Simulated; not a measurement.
# Ge: symmetry broken, then relaxed and further scans, part 2 of 2

This session takes Ge and sets out to break the symmetry and see whether a relaxation comes back and disturb the structure and relax it again.

DFT PBEsol, scalar-relativistic, plane waves, PAW. Earlier steps stand in the parts before.

### Step 11. Relaxation of the disturbed structure

Contents of input.yaml:

```yaml
crystal:
  lattice:
    - [-2.563012754, 2.563012754, 1.3966622733]
    - [2.563012754, -2.563012754, 1.3966622733]
    - [2.563012754, 2.563012754, -1.3966622733]
  atoms:
    - { symbol: Ge, position: [0.2668914855, 0.7810652235, 0.5602492794] }
    - { symbol: Ge, position: [0.4831085145, 0.4689347765, -0.0602492794] }
basis:
  ecutwfc: 420
kpoints:
  mp_grid: { grid: [14, 14, 14] }
hamiltonian:
  xc: pbesol
scf:
  occupations: { method: gaussian, width: 0.15 }
output:
  forces: true
  stress: true
  eigenvalues: true
relax:
  adjacent_minimum: "off"
  f_tol: 0.01
  max_steps: 80
  cell: { stress_tol: 0.1 }
```

On the command line:

```bash
> dft run input.yaml --threads 1 --pin off --max-ram 2560MiB --backend cpu --events-out ev --progress --plain --runs-dir out
```

What it wrote:

```text
Warning: RAYON_NUM_THREADS=1 ignored (pool sized by the plan → 1); use --threads N
Engine: dft, x86_64-unknown-linux-gnu
Pseudopotentials: kind: paw
Pseudopotential: Ge, paw, valence charge 14, recommended cutoff 420 eV (normal), Ge.paw
Functional definition: PBEsol
  exchange = pbesol_x
  correlation = pbesol_c
Crystal: 2 atoms, lattice volume = 36.699 Å³
Basis set: ecut = 420 eV, 725 PW (Γ), exchange–correlation on 54×54×54 points (8 copies of the dense FFT grid, shifted against one another)
Bands: 18, of which v1, the nominal top of the filled ones, is band 14 counted from 1 (13 counted from 0)
Symmetry: 2 space group operations
Space group: P-1 (ITA 2), of the structure as read, at distance tolerance 3.3e-5 Å
k-points: 1376 of 2744
Non-local potential: Ge, projectors of the file, l = 0: 2, l = 1: 2, l = 2: 3, l = 3: 1
PAW form: soft (Blöchl's): semilocal exchange-correlation on the pseudo side does not see the compensation charge
PAW frozen core: Ge, regenerated for the run's functional, and the local potential with it (the file was generated under x = pbe(κ = 0.804, μ = 0.2195149727645171), c = pbe(β = 0.06672455060314922))
PAW one-centre angular grid: Ge, 590 points (default); XC on 64 Gauss nodes
Initial density: superposition of atomic densities (neutral atoms: chi_scale 0, normalization atom), corrected by the library's trained network
Initial wavefunctions: pseudopotential atomic-orbital guess
Functional: x = pbesol(κ = 0.804, μ = 0.12345679012345678), c = pbesol(β = 0.046)
SCF iter   1: F=—  HF=-8506.211180 eV  |F-HF|=—  |Δ(HF+E_count)|=         —  Δρ=2.35e-3  dr2=1.24e-3  ethr=1.77e-3  ⟨swp⟩=5.1  Hψ=106281  notcnv=0
preconditioner: auto → Kerker (q_TF=auto, 2.608 Å⁻¹)  [metal: Δε(μ)=0.001 eV  Ē_g=23.647 eV  σ=0.150 eV  W_gap=0.00  n_scr=16 (ndim 8)  ℏωp=32.4 eV  f_vac=0.000  D(μ)=0.86/eV (n_scr^D=4)]
SCF iter   2: F=—  HF=-8506.209899 eV  |F-HF|=—  |Δ(HF+E_count)|=   1.28e-3  Δρ=1.18e-3  dr2=3.51e-4  ethr=4.41e-6  ⟨swp⟩=2.0  Hψ=52491  notcnv=0
SCF iter   3: F=—  HF=-8506.209902 eV  |F-HF|=—  |Δ(HF+E_count)|=   2.42e-6  Δρ=6.05e-4  dr2=1.08e-4  ethr=1.26e-6  ⟨swp⟩=1.0  Hψ=24654  notcnv=0
SCF iter   4: F=—  HF=-8506.209898 eV  |F-HF|=—  |Δ(HF+E_count)|=   4.05e-6  Δρ=8.59e-5  dr2=2.64e-6  ethr=3.87e-7  ⟨swp⟩=2.3  Hψ=29362  notcnv=0
SCF iter   5: F=—  HF=-8506.209898 eV  |F-HF|=—  |Δ(HF+E_count)|=   5.84e-8  Δρ=1.61e-5  dr2=8.10e-8  ethr=9.44e-9  ⟨swp⟩=3.0  Hψ=44431  notcnv=0
SCF iter   6: F=-8506.209898 eV  HF=-8506.209898 eV  |F-HF|=9.77e-10  |Δ(HF+E_count)|=   6.94e-9  Δρ=4.28e-6  dr2=4.10e-9  ethr=2.89e-10  ⟨swp⟩=3.1  Hψ=94901  notcnv=0
SCF 1 converged in 6 iterations: F = -8506.209898 eV  dr2 = 4.10e-9
relax step   1: F+E_penalty+E_count = -8506.20989767 eV  Δ(F+E_penalty+E_count) = +0.000e0 eV  max|allowed force component| = 2.088e0 eV/Å  Δτ_max = 0.0000 Å  P = +7.396 GPa  Ω = 36.699 Å³  (6 SCF iters, dr2 threshold 1.00e-7 eV, accepted)
Crystal: 2 atoms, lattice volume = 35.421 Å³
Basis set: ecut = 420 eV, 713 PW (Γ), exchange–correlation on 54×54×54 points (8 copies of the dense FFT grid, shifted against one another)
Initial density: handed on by an earlier stage of this run
Initial wavefunctions: those handed on with the density
iter 1 solved again at ethr=8.84e-5 eV; its pass at ethr=3.10e-3 eV (dr2=2.48e-2 eV) is discarded
SCF iter   1: F=—  HF=-8506.585631 eV  |F-HF|=—  |Δ(HF+E_count)|=         —  Δρ=1.22e-2  dr2=2.47e-2  ethr=8.84e-5  ⟨swp⟩=1.0  Hψ=139616  notcnv=0
preconditioner: auto → Kerker (q_TF=auto, 2.623 Å⁻¹)  [metal: Δε(μ)=0.004 eV  Ē_g=23.737 eV  σ=0.150 eV  W_gap=0.01  n_scr=16 (ndim 8)  ℏωp=33.0 eV  f_vac=0.000  D(μ)=0.67/eV (n_scr^D=4)]
SCF iter   2: F=—  HF=-8506.584587 eV  |F-HF|=—  |Δ(HF+E_count)|=   1.04e-3  Δρ=7.31e-3  dr2=1.05e-2  ethr=8.84e-5  ⟨swp⟩=1.0  Hψ=24768  notcnv=0
SCF iter   3: F=—  HF=-8506.583311 eV  |F-HF|=—  |Δ(HF+E_count)|=   1.28e-3  Δρ=8.49e-4  dr2=1.70e-4  ethr=3.76e-5  ⟨swp⟩=1.4  Hψ=25619  notcnv=0
SCF iter   4: F=—  HF=-8506.583302 eV  |F-HF|=—  |Δ(HF+E_count)|=   9.56e-6  Δρ=1.93e-4  dr2=1.16e-5  ethr=6.09e-7  ⟨swp⟩=2.0  Hψ=44068  notcnv=0
SCF iter   5: F=—  HF=-8506.583290 eV  |F-HF|=—  |Δ(HF+E_count)|=   1.14e-5  Δρ=9.01e-5  dr2=3.60e-6  ethr=4.16e-8  ⟨swp⟩=2.0  Hψ=44020  notcnv=0
SCF iter   6: F=—  HF=-8506.583289 eV  |F-HF|=—  |Δ(HF+E_count)|=   7.87e-7  Δρ=2.68e-5  dr2=3.65e-7  ethr=1.28e-8  ⟨swp⟩=2.5  Hψ=44333  notcnv=0
SCF iter   7: F=-8506.583289 eV  HF=-8506.583289 eV  |F-HF|=1.37e-9  |Δ(HF+E_count)|=   6.90e-8  Δρ=3.84e-6  dr2=6.01e-9  ethr=7.14e-10  ⟨swp⟩=4.5  Hψ=84538  notcnv=0
SCF 2 converged in 7 iterations: F = -8506.583289 eV  dr2 = 6.01e-9
relax step   2: F+E_penalty+E_count = -8506.58328942 eV  Δ(F+E_penalty+E_count) = -3.734e-1 eV  max|allowed force component| = 7.374e-1 eV/Å  Δτ_max = 0.1687 Å  P = +4.197 GPa  Ω = 35.421 Å³  energy of the carried Pulay correction = +2.738e-4 eV  (7 SCF iters, dr2 threshold 2.00e-7 eV, accepted)
Crystal: 2 atoms, lattice volume = 36.332 Å³
Basis set: ecut = 420 eV, 735 PW (Γ), exchange–correlation on 54×54×54 points (8 copies of the dense FFT grid, shifted against one another)
iter 1 solved again at ethr=3.47e-5 eV; its pass at ethr=3.10e-3 eV (dr2=9.71e-3 eV) is discarded
SCF iter   1: F=—  HF=-8506.664041 eV  |F-HF|=—  |Δ(HF+E_count)|=         —  Δρ=5.78e-3  dr2=9.92e-3  ethr=3.47e-5  ⟨swp⟩=1.0  Hψ=136827  notcnv=0
preconditioner: auto → Kerker (q_TF=auto, 2.612 Å⁻¹)  [metal: Δε(μ)=0.005 eV  Ē_g=23.609 eV  σ=0.150 eV  W_gap=0.02  n_scr=16 (ndim 8)  ℏωp=32.6 eV  f_vac=0.000  D(μ)=0.71/eV (n_scr^D=4)]
SCF iter   2: F=—  HF=-8506.662798 eV  |F-HF|=—  |Δ(HF+E_count)|=   1.24e-3  Δρ=3.50e-3  dr2=4.11e-3  ethr=3.47e-5  ⟨swp⟩=1.0  Hψ=24768  notcnv=0
SCF iter   3: F=—  HF=-8506.661859 eV  |F-HF|=—  |Δ(HF+E_count)|=   9.39e-4  Δρ=4.37e-4  dr2=4.63e-5  ethr=1.47e-5  ⟨swp⟩=2.2  Hψ=31677  notcnv=0
SCF iter   4: F=—  HF=-8506.661862 eV  |F-HF|=—  |Δ(HF+E_count)|=   3.39e-6  Δρ=1.47e-4  dr2=5.21e-6  ethr=1.65e-7  ⟨swp⟩=2.0  Hψ=43491  notcnv=0
SCF iter   5: F=—  HF=-8506.661856 eV  |F-HF|=—  |Δ(HF+E_count)|=   6.66e-6  Δρ=5.27e-5  dr2=9.40e-7  ethr=1.86e-8  ⟨swp⟩=2.0  Hψ=44070  notcnv=0
SCF iter   6: F=-8506.661856 eV  HF=-8506.661856 eV  |F-HF|=2.10e-8  |Δ(HF+E_count)|=   2.05e-8  Δρ=1.42e-5  dr2=7.38e-8  ethr=7.14e-10  ⟨swp⟩=5.0  Hψ=97022  notcnv=0
SCF 3 converged in 6 iterations: F = -8506.661856 eV  dr2 = 7.38e-8
relax step   3: F+E_penalty+E_count = -8506.66185578 eV  Δ(F+E_penalty+E_count) = -7.857e-2 eV  max|allowed force component| = 3.324e-3 eV/Å  Δτ_max = 0.0647 Å  P = +0.980 GPa  Ω = 36.332 Å³  energy of the carried Pulay correction = +7.775e-5 eV  (6 SCF iters, dr2 threshold 2.00e-7 eV, accepted)
Crystal: 2 atoms, lattice volume = 36.726 Å³
Basis set: ecut = 420 eV, 739 PW (Γ), exchange–correlation on 54×54×54 points (8 copies of the dense FFT grid, shifted against one another)
iter 1 solved again at ethr=1.55e-6 eV; its pass at ethr=3.10e-3 eV (dr2=4.34e-4 eV) is discarded
SCF iter   1: F=—  HF=-8506.666188 eV  |F-HF|=—  |Δ(HF+E_count)|=         —  Δρ=1.04e-3  dr2=3.82e-4  ethr=1.55e-6  ⟨swp⟩=1.8  Hψ=133155  notcnv=0
preconditioner: auto → Kerker (q_TF=auto, 2.608 Å⁻¹)  [metal: Δε(μ)=0.011 eV  Ē_g=23.544 eV  σ=0.150 eV  W_gap=0.04  n_scr=16 (ndim 8)  ℏωp=32.4 eV  f_vac=0.000  D(μ)=0.77/eV (n_scr^D=4)]
SCF iter   2: F=—  HF=-8506.666136 eV  |F-HF|=—  |Δ(HF+E_count)|=   5.22e-5  Δρ=6.74e-4  dr2=1.67e-4  ethr=1.36e-6  ⟨swp⟩=1.0  Hψ=24768  notcnv=0
SCF iter   3: F=—  HF=-8506.666087 eV  |F-HF|=—  |Δ(HF+E_count)|=   4.88e-5  Δρ=6.67e-5  dr2=9.92e-7  ethr=5.98e-7  ⟨swp⟩=2.0  Hψ=29396  notcnv=0
SCF iter   4: F=—  HF=-8506.666087 eV  |F-HF|=—  |Δ(HF+E_count)|=   1.08e-7  Δρ=3.16e-5  dr2=2.89e-7  ethr=7.14e-10  ⟨swp⟩=5.0  Hψ=110803  notcnv=0
SCF iter   5: F=-8506.666087 eV  HF=-8506.666087 eV  |F-HF|=8.63e-9  |Δ(HF+E_count)|=   1.83e-8  Δρ=1.26e-5  dr2=4.74e-8  ethr=7.14e-10  ⟨swp⟩=4.1  Hψ=76713  notcnv=0
SCF 4 converged in 5 iterations: F = -8506.666087 eV  dr2 = 4.74e-8
relax step   4: F+E_penalty+E_count = -8506.66608712 eV  Δ(F+E_penalty+E_count) = -4.231e-3 eV  max|allowed force component| = 4.688e-4 eV/Å  Δτ_max = 0.0044 Å  P = -0.007 GPa  Ω = 36.726 Å³  energy of the carried Pulay correction = -5.605e-6 eV  (5 SCF iters, dr2 threshold 2.00e-7 eV, accepted)
Crystal: 2 atoms, lattice volume = 36.724 Å³
Basis set: ecut = 420 eV, 741 PW (Γ), exchange–correlation on 54×54×54 points (8 copies of the dense FFT grid, shifted against one another)
iter 1 solved again at ethr=3.83e-8 eV; its pass at ethr=3.10e-3 eV (dr2=1.07e-5 eV) is discarded
SCF iter   1: F=—  HF=-8506.666212 eV  |F-HF|=—  |Δ(HF+E_count)|=         —  Δρ=2.62e-4  dr2=1.26e-5  ethr=3.83e-8  ⟨swp⟩=2.5  Hψ=131946  notcnv=0
preconditioner: auto → Kerker (q_TF=auto, 2.608 Å⁻¹)  [metal: Δε(μ)=0.001 eV  Ē_g=23.541 eV  σ=0.150 eV  W_gap=0.00  n_scr=16 (ndim 8)  ℏωp=32.4 eV  f_vac=0.000  D(μ)=0.79/eV (n_scr^D=4)]
SCF iter   2: F=—  HF=-8506.666211 eV  |F-HF|=—  |Δ(HF+E_count)|=   1.83e-6  Δρ=1.52e-4  dr2=5.17e-6  ethr=3.83e-8  ⟨swp⟩=1.0  Hψ=24768  notcnv=0
SCF iter   3: F=-8506.666210 eV  HF=-8506.666210 eV  |F-HF|=2.95e-8  |Δ(HF+E_count)|=   1.14e-6  Δρ=1.77e-5  dr2=8.42e-8  ethr=4.80e-10  ⟨swp⟩=3.5  Hψ=92092  notcnv=0
SCF 5 converged in 3 iterations: F = -8506.666210 eV  dr2 = 8.42e-8
relax step   5: F+E_penalty+E_count = -8506.66620951 eV  Δ(F+E_penalty+E_count) = -1.224e-4 eV  max|allowed force component| = 3.254e-4 eV/Å  Δτ_max = 0.0046 Å  P = -0.013 GPa  Ω = 36.724 Å³  energy of the carried Pulay correction = -5.223e-6 eV  (3 SCF iters, dr2 threshold 1.34e-7 eV, accepted)
Initial wavefunctions: pseudopotential atomic-orbital guess (no wavefunctions were taken with the density)
iter 1 solved again at ethr=3.14e-8 eV; its pass at ethr=3.10e-3 eV (dr2=8.80e-6 eV) is discarded
SCF iter   1: F=—  HF=-8506.666056 eV  |F-HF|=—  |Δ(HF+E_count)|=         —  Δρ=7.70e-4  dr2=4.61e-6  ethr=3.14e-8  ⟨swp⟩=3.0  Hψ=163636  notcnv=0
SCF iter   2: F=—  HF=-8506.666188 eV  |F-HF|=—  |Δ(HF+E_count)|=   1.32e-4  Δρ=3.91e-4  dr2=1.20e-6  ethr=1.64e-8  ⟨swp⟩=1.0  Hψ=24768  notcnv=0
SCF iter   3: F=—  HF=-8506.666233 eV  |F-HF|=—  |Δ(HF+E_count)|=   4.50e-5  Δρ=3.13e-6  dr2=3.67e-9  ethr=4.30e-9  ⟨swp⟩=1.0  Hψ=24768  notcnv=0
SCF iter   4: F=—  HF=-8506.666233 eV  |F-HF|=—  |Δ(HF+E_count)|=   1.32e-9  Δρ=1.74e-6  dr2=1.14e-9  ethr=1.31e-11  ⟨swp⟩=2.0  Hψ=44051  notcnv=0
SCF iter   5: F=—  HF=-8506.666233 eV  |F-HF|=—  |Δ(HF+E_count)|=  3.37e-10  Δρ=5.97e-7  dr2=1.48e-10  ethr=4.07e-12  ⟨swp⟩=2.0  Hψ=38710  notcnv=0
SCF iter   6: F=-8506.666233 eV  HF=-8506.666233 eV  |F-HF|=7.28e-12  |Δ(HF+E_count)|=  1.09e-11  Δρ=7.47e-8  dr2=1.84e-12  ethr=1.00e-12  ⟨swp⟩=4.0  Hψ=74575  notcnv=0
SCF 6 converged in 6 iterations: F = -8506.666233 eV  dr2 = 1.84e-12
relax step   6: F+E_penalty+E_count = -8506.66623292 eV  Δ(F+E_penalty+E_count) = -2.341e-5 eV  max|allowed force component| = 3.326e-4 eV/Å  Δτ_max = 0.0000 Å  P = -0.015 GPa  Ω = 36.724 Å³  stress off target by 5.73e-2 GPa  SCF on the basis re-selected at this cell (its energy is not comparable with the rows above)  (6 SCF iters)
basis re-selected at this cell: Δ(F+E_penalty+E_count) = -2.341e-5 eV, ΔP = -0.002 GPa vs the last step (what re-selecting the basis moved, of the pressure what is left beyond the Pulay correction that the steps carried, after the strain that the cell walked since its last selection, with what the two solves' SCF thresholds leave and, on support functions, any second-order correction that the steps lacked; it is no measure of the basis error at this ecutwfc). This SCF's stress stands 5.73e-2 GPa from its target on what of the cell is left free (relax.cell.stress_tol is 1.00e-1 GPa) and its largest allowed force component is 3.33e-4 eV/Å (relax.f_tol is 1.00e-2 eV/Å): within both
SCF converged after 6 iterations
Free energy (F): -8506.666233 eV
Harris-Foulkes:  -8506.666233 eV  (|F-HF|=7.28e-12)
Internal energy: -8506.657359 eV  (E = F + TS)
E sigma→0 (E₀):  -8506.661796 eV
Entropy (-TS):   -0.008874 eV (-4.437 meV/atom)
Fermi energy:    11.159619 eV
--- Per-component energies (eV) ---
  E_band       = -221.986071
  E_kinetic    = 222.504970
  E_local      = -4278.925329  (includes V_loc(G=0)·N_el)
  E_nonlocal   = 836.436412
  E_hartree    = 1873.614453
  E_xc         = -150.597638
  E_vxc        = -130.201993  (∫ρ·V_xc dr)
  E_paw        = -3954.180896  (= ΣΔE_a)
  E_vpaw       = -619.029525  (= ΣTr[D̂ρ^β])
  E_aug_tail   = 0.000527  (compensation charges beyond the density's cutoff)
  E_ewald      = -3057.345731
  E_core_change = 1.835872  (= ΣΔE_core)
  E_smearing   = -0.008874  (= −TS)
  E_closure    = -0.000000  (closes the sum)
  Σ components = -8506.666233   (vs F -8506.666233, Δ=0.00e0)
--- Forces (eV/Å), atoms counted from 1 ---
  atom   1  Ge     0.00003341    -0.00009710     0.00033255
  atom   2  Ge    -0.00003341     0.00009710    -0.00033255
  max |Σ_I F_I| component: 0.00e0 eV/Å
--- Stress (GPa, compression-positive) ---
        0.038414      -0.005405      -0.001747
       -0.005405      -0.026310       0.003944
       -0.001747       0.003944      -0.056764
  P = ⅓ Tr σ = -0.0149 GPa (-0.149 kbar)
--- Band table (eV; the first three rows and the last of 1376) ---
  k-point 0: bands = ["-13.5587", "-13.4917", "-13.4794", "-13.4580", "-13.3721", "-13.3699", "-13.3633", "-13.3619", "-13.2886", "-13.2182", "-2.2077", "7.5061", "8.9460", "8.9565", "14.5181", "18.8744", "19.0655", "19.0680"]
  k-point 1: bands = ["-13.5559", "-13.4926", "-13.4767", "-13.4603", "-13.3726", "-13.3686", "-13.3621", "-13.3608", "-13.2904", "-13.2212", "-2.1496", "6.8587", "9.0153", "9.4537", "14.8257", "18.1585", "18.7791", "19.0032"]
  k-point 2: bands = ["-13.5477", "-13.4950", "-13.4694", "-13.4659", "-13.3765", "-13.3633", "-13.3589", "-13.3574", "-13.2957", "-13.2299", "-1.9754", "5.7509", "9.2045", "10.1682", "15.7089", "17.1063", "18.0252", "18.8412"]
  k-point 1375: bands = ["-13.5030", "-13.5018", "-13.3788", "-13.3776", "-13.3692", "-13.3674", "-13.3663", "-13.3662", "-13.3591", "-13.3582", "2.4236", "2.4432", "5.2250", "5.2303", "16.6944", "16.7391", "22.6797", "22.6943"]
--- Relaxed structure (5 steps of the walk, 5 accepted, 1 SCFs on fresh bases) ---
  F+E_penalty+E_count = -8506.66623292 eV   max|allowed force component| = 3.326e-4 eV/Å   (the final SCF, on the basis selected at the relaxed cell)
  cell:  # Å, volume = 36.7237 Å³
    - [-2.539994974046001, 2.543173494574917, 1.4208944340635548]
    - [2.540053093907464, -2.5433161227455616, 1.4212628264633989]
    - [2.540242613094225, 2.5435637617937856, -1.4211561707965013]
  atoms:
    - { symbol: Ge, position: [0.24894317016700215, 0.7489381670804658, 0.500006465769673] }
    - { symbol: Ge, position: [0.5010568298329977, 0.5010618329195342, -6.465769672929994e-6] }
```

Run time: 4.1 min. Hardware: 1 thread of AMD EPYC 7R43 (Zen 3), shared host; peak memory 1.1 GiB.

Step by step:

| step | energy from step 1 (eV/cell) | largest force component (eV/Å) | pressure (GPa) | volume (Å³) |
| --- | --- | --- | --- | --- |
| 1 | 0.0000 | 2.0884 | 7.40 | 36.70 |
| 2 | -0.3734 | 0.7374 | 4.20 | 35.42 |
| 3 | -0.4520 | 0.0033 | 0.98 | 36.33 |
| 4 | -0.4562 | 0.0005 | -0.01 | 36.73 |
| 5 | -0.4563 | 0.0003 | -0.01 | 36.72 |
| 6 | -0.4563 | 0.0003 | -0.01 | 36.72 |

Step 1 is the start. Step 6 repeats the geometry before it on a plane-wave basis chosen anew for that cell, so its energy need not be comparable with the rows above.

|  | before | after | change |
| --- | --- | --- | --- |
| a (Å) | 3.884 | 3.865 | -0.5 % |
| b (Å) | 3.884 | 3.865 | -0.5 % |
| c (Å) | 3.884 | 3.866 | -0.5 % |
| α (°) | 97.43 | 97.83 | +0.4 % |
| β (°) | 97.43 | 97.70 | +0.3 % |
| γ (°) | 137.85 | 136.86 | -0.7 % |
| volume (Å³/atom) | 18.35 | 18.36 | +0.1 % |
| shortest distance (Å) | 2.313 | 2.639 | +14.1 % |
| space group (0.01 Å) | P-1 | Imma | changed |

### Step 12. What came out

This closing draws on all 2 parts. Changes of volume or cell count from the first structure of part 1.

| quantity | value |
| --- | --- |
| cost of the disturbance (test of stability by relaxation, step 9) | 226.7 meV/atom |
| end of the relaxation, from the reference (test of stability by relaxation, step 9) | -1.5 meV/atom |
| final space group (test of stability by relaxation, step 9) | I4_1/amd (tolerance 0.05 Å; reference I4_1/amd) |
| volume change (test of stability by relaxation, step 9) | +0.07 % |

Test of stability by relaxation, step 9: the relaxation returns to the undisturbed structure, within 1.5 meV/atom: a sign of a true local minimum against this disturbance.
